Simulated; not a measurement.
CoMo: the effect of functional

The system is CoMo.

```
Mo Co
1.0
     2.71278    0.00000    0.00000
    -1.35639    2.34933    0.00000
     0.00000    0.00000    4.21132
Mo Co
1 1
Direct
  0.33333 0.66667 0.00000
  0.66667 0.33333 0.50000
```

The cell comes from a database or a generator and needn't be the stable form of this composition.

The cell isn't the ideal one: volume scaled by 1.02.

Alike in all runs:

| Quantity | Value |
| --- | --- |
| Program | unnamed code |
| Task | single point |
| Potentials or basis | all-electron LAPW, scalar-relativistic |
| Basis error allowed | 0.001 eV/atom |
| k mesh | 11 × 11 × 7 |
| Occupations | fermi-dirac, width 0.05 eV |
| Spin | collinear spin, ferromagnetic start |
| Starting moments | [1.0, 2.0] μB |

Problem. One run gave: pressure -17.5 GPa; moment 0.35 μB. Which functional did it use?
A. LDA
B. r2SCAN
C. PBEsol

Solution. A.

```tsv
functional	cutoff	pressure (GPa)	moment (μB)
LDA	272 eV (chosen from the basis error)	-17.5	0.35
PBEsol	272 eV (chosen from the basis error)	-11.3	0.55
r2SCAN	273 eV (chosen from the basis error)	-4.6	1.04
```

Caveats: the starting moments weren't kept (some runs).

Wall times with 2 atoms in the input: PBEsol single point, 34 s; LDA single point, 37 s; r2SCAN single point, 74 s. They ran on 2 threads of Arm Neoverse V2. The times give a sense of scale, and aren't a controlled comparison. The hosts were shared, and the program was a development build.
